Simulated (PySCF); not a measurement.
# SnF2 (SMILES [F][Sn][F]): M06-2X/STO-3G

What is the energy change on altering one bond length of SnF2 at M06-2X/STO-3G? 

The results are computed with PySCF 2.14.0.

7 further runs of the same task are left out: 7 set aside as unsound or not needed.

### Step 1. Starting point

SnF2 has 3 atoms, charge 0, and is taken as a singlet. SMILES: `[F][Sn][F]`. The shape comes from GFN2-xTB, which is rough for such elements, and wasn't checked as a minimum.

Bond lengths: Sn1–F2 2.077 Å, Sn1–F3 2.076 Å. Angles: F2–Sn1–F3 102.6°.

### Step 2. The energy at M06-2X/STO-3G

File input.xyz:

```xyz
3

Sn     0.005290    -0.007560    -0.865150
F      1.618310    -0.021230     0.443060
F     -1.623610     0.028790     0.422090
```

File run.py:

```python
from pyscf import gto, dft

mol = gto.M(
    atom='input.xyz',
    verbose=4,
    spin=0,
    basis='sto-3g',
    max_memory=1860,
    charge=0,
)

mf = dft.RKS(mol, xc='m06-2x')
mf.conv_tol = 1e-10
mf.grids.level = 5
mf.kernel()
if not mf.converged:
    mf = mf.newton().run(mf.mo_coeff, mf.mo_occ)

e_final = mf.e_tot
print('E(%s) = %.9f' % ('M06-2X', e_final))
```

Command:

```console
$ OMP_NUM_THREADS=1 python run.py
```

The program printed:

```text
PySCF version 2.14.0

[INPUT] num. atoms = 3
[INPUT] num. electrons = 68
[INPUT] charge = 0
[INPUT] spin (= nelec alpha-beta = 2S) = 0
[INPUT] symmetry False subgroup None
[INPUT] Mole.unit = angstrom
[INPUT] Symbol           X                Y                Z      unit          X                Y                Z       unit  Magmom
[INPUT]  1 Sn     0.005290000000  -0.007560000000  -0.865150000000 AA    0.009996651199  -0.014286329502  -1.634896556667 Bohr   0.0
[INPUT]  2 F      1.618310000000  -0.021230000000   0.443060000000 AA    3.058162684645  -0.040118885625   0.837262056750 Bohr   0.0
[INPUT]  3 F     -1.623610000000   0.028790000000   0.422090000000 AA   -3.068178233105   0.054405215126   0.797634499918 Bohr   0.0

nuclear repulsion = 242.558609252365
number of shells = 17
number of NR pGTOs = 111
number of NR cGTOs = 37
basis = sto-3g
ecp = {}

******** <class 'pyscf.dft.rks.RKS'> ********
method = RKS
initial guess = minao
damping factor = 0
level_shift factor = 0
DIIS = <class 'pyscf.scf.diis.CDIIS'>
diis_start_cycle = 1
diis_space = 8
diis_damp = 0
SCF conv_tol = 1e-10
SCF conv_tol_grad = None
SCF max_cycles = 50
direct_scf = True
direct_scf_tol = 1e-13
XC library pyscf.dft.libxc version 7.0.0
    S. Lehtola, C. Steigemann, M. J.T. Oliveira, and M. A.L. Marques.,  SoftwareX 7, 1–5 (2018)
XC functionals = m06-2x
    Y. Zhao and D. G. Truhlar.,  Theor. Chem. Acc. 120, 215 (2008)
    Y. Zhao and D. G. Truhlar.,  Theor. Chem. Acc. 120, 215 (2008)
radial grids:
    Treutler-Ahlrichs [JCP 102, 346 (1995); DOI:10.1063/1.469408] (M4) radial grids

becke partition: Becke, JCP 88, 2547 (1988); DOI:10.1063/1.454033
pruning grids: <function nwchem_prune>
grids dens level: 5
symmetrized grids: False
atomic radii adjust function: <function treutler_atomic_radii_adjust>
small_rho_cutoff = 0
Set gradient conv threshold to 1e-05
Initial guess from minao.
tot grids = 134760
init E= -6145.23366556931
  HOMO = -0.618496269234431  LUMO = -0.424414292428862  gap/eV = 5.28124
cycle= 1 E= -6162.1412636478  delta_E= -16.9  |g|= 0.44  |ddm|= 2.02
  HOMO = -0.049475320211069  LUMO = 0.0620267839264358  gap/eV = 3.03413
cycle= 2 E= -6161.95518801232  delta_E= 0.186  |g|= 0.843  |ddm|= 2.05
  HOMO = -0.153673607013575  LUMO = 0.059654305565478  gap/eV = 5.80495
cycle= 3 E= -6162.25052643796  delta_E= -0.295  |g|= 0.0192  |ddm|= 1.25
  HOMO = -0.156230948148164  LUMO = 0.0629856906776754  gap/eV = 5.96519
cycle= 4 E= -6162.25107491357  delta_E= -0.000548  |g|= 0.00798  |ddm|= 0.0802
  HOMO = -0.155739022446017  LUMO = 0.0623750241128521  gap/eV = 5.93519
cycle= 5 E= -6162.25117131804  delta_E= -9.64e-05  |g|= 0.0022  |ddm|= 0.0426
  HOMO = -0.155568931617923  LUMO = 0.0624623377401727  gap/eV = 5.93293
cycle= 6 E= -6162.25117390758  delta_E= -2.59e-06  |g|= 0.00215  |ddm|= 0.00965
  HOMO = -0.155498093169637  LUMO = 0.0624950987539586  gap/eV = 5.93190
cycle= 7 E= -6162.25117643906  delta_E= -2.53e-06  |g|= 0.000216  |ddm|= 0.00446
  HOMO = -0.155468043763322  LUMO = 0.0624699158609869  gap/eV = 5.93039
cycle= 8 E= -6162.25117648234  delta_E= -4.33e-08  |g|= 1.18e-05  |ddm|= 0.000951
  HOMO = -0.155469646626216  LUMO = 0.0624723120255107  gap/eV = 5.93050
cycle= 9 E= -6162.25117648261  delta_E= -2.66e-10  |g|= 2.15e-06  |ddm|= 8.11e-05
  HOMO = -0.155469358704196  LUMO = 0.0624720911397506  gap/eV = 5.93049
cycle= 10 E= -6162.25117648263  delta_E= -2.36e-11  |g|= 4.42e-07  |ddm|= 1.24e-05
  HOMO = -0.155469315950581  LUMO = 0.0624721251092492  gap/eV = 5.93049
Extra cycle  E= -6162.25117648259  delta_E= 4e-11  |g|= 2.7e-07  |ddm|= 1.6e-06
converged SCF energy = -6162.25117648259
E(M06-2X) = -6162.251176483
```

Run time: 6.9 s. Hardware: 1 thread of Arm Neoverse V1, shared host; peak memory 0.27 GiB.

### Step 3. The distorted shape

File run.py:

```python
from pyscf import gto, dft

mol = gto.Mole()
mol.atom = '''
Sn    -0.599699    -0.009120    -2.129379
F      3.058163    -0.040119     0.837262
F     -3.677874     0.059572     0.303152
'''
mol.unit = 'bohr'
mol.basis = 'sto-3g'
mol.charge = 0
mol.verbose = 3
mol.max_memory = 1860
mol.build()

calc0 = dft.RKS(mol, xc='m06-2x')
calc0.conv_tol = 1e-10
calc0.grids.level = 5
calc0.kernel()
if not calc0.converged:
    calc0 = calc0.newton().run(calc0.mo_coeff, calc0.mo_occ)

etot = calc0.e_tot
print(f'total energy: {etot:.8f} hartree')
```

Command:

```console
$ OMP_NUM_THREADS=1 python run.py
```

The program printed:

```text
converged SCF energy = -6162.17519707965
total energy: -6162.17519708 hartree
```

Run time: 8.1 s. Hardware: 1 thread of Arm Neoverse V1, shared host; peak memory 0.27 GiB.

### Step 4. Outcome

Level: M06-2X/STO-3G.

| quantity | value |
| --- | --- |
| first shape: total energy | -6162.25118 Eh |
| first shape: dipole moment | 0.51 D |
| first shape: HOMO energy | -4.23 eV |
| first shape: LUMO energy | 1.70 eV |
| first shape: HOMO–LUMO gap | 5.93 eV |
| distorted shape: total energy | -6162.17520 Eh |
| distorted shape: dipole moment | 1.49 D |
| distorted shape: HOMO energy | -4.03 eV |
| distorted shape: LUMO energy | 1.21 eV |
| distorted shape: HOMO–LUMO gap | 5.24 eV |
| energy change with the Sn1–F2 bond stretched from 2.077 to 2.492 Å | 2.068 eV |

With the Sn1–F2 bond stretched from 2.077 to 2.492 Å the energy rises by 2.07 eV (199 kJ/mol). The first shape isn't relaxed at this level, so the change isn't measured from a minimum. The minimal basis adds a large error of its own. Mulliken charges (first shape) run from -0.24 on F3 to +0.47 on Sn1. Relativity is left out (first shape) although the molecule holds a heavy atom. Relativity is left out (distorted shape) although the molecule holds a heavy atom.
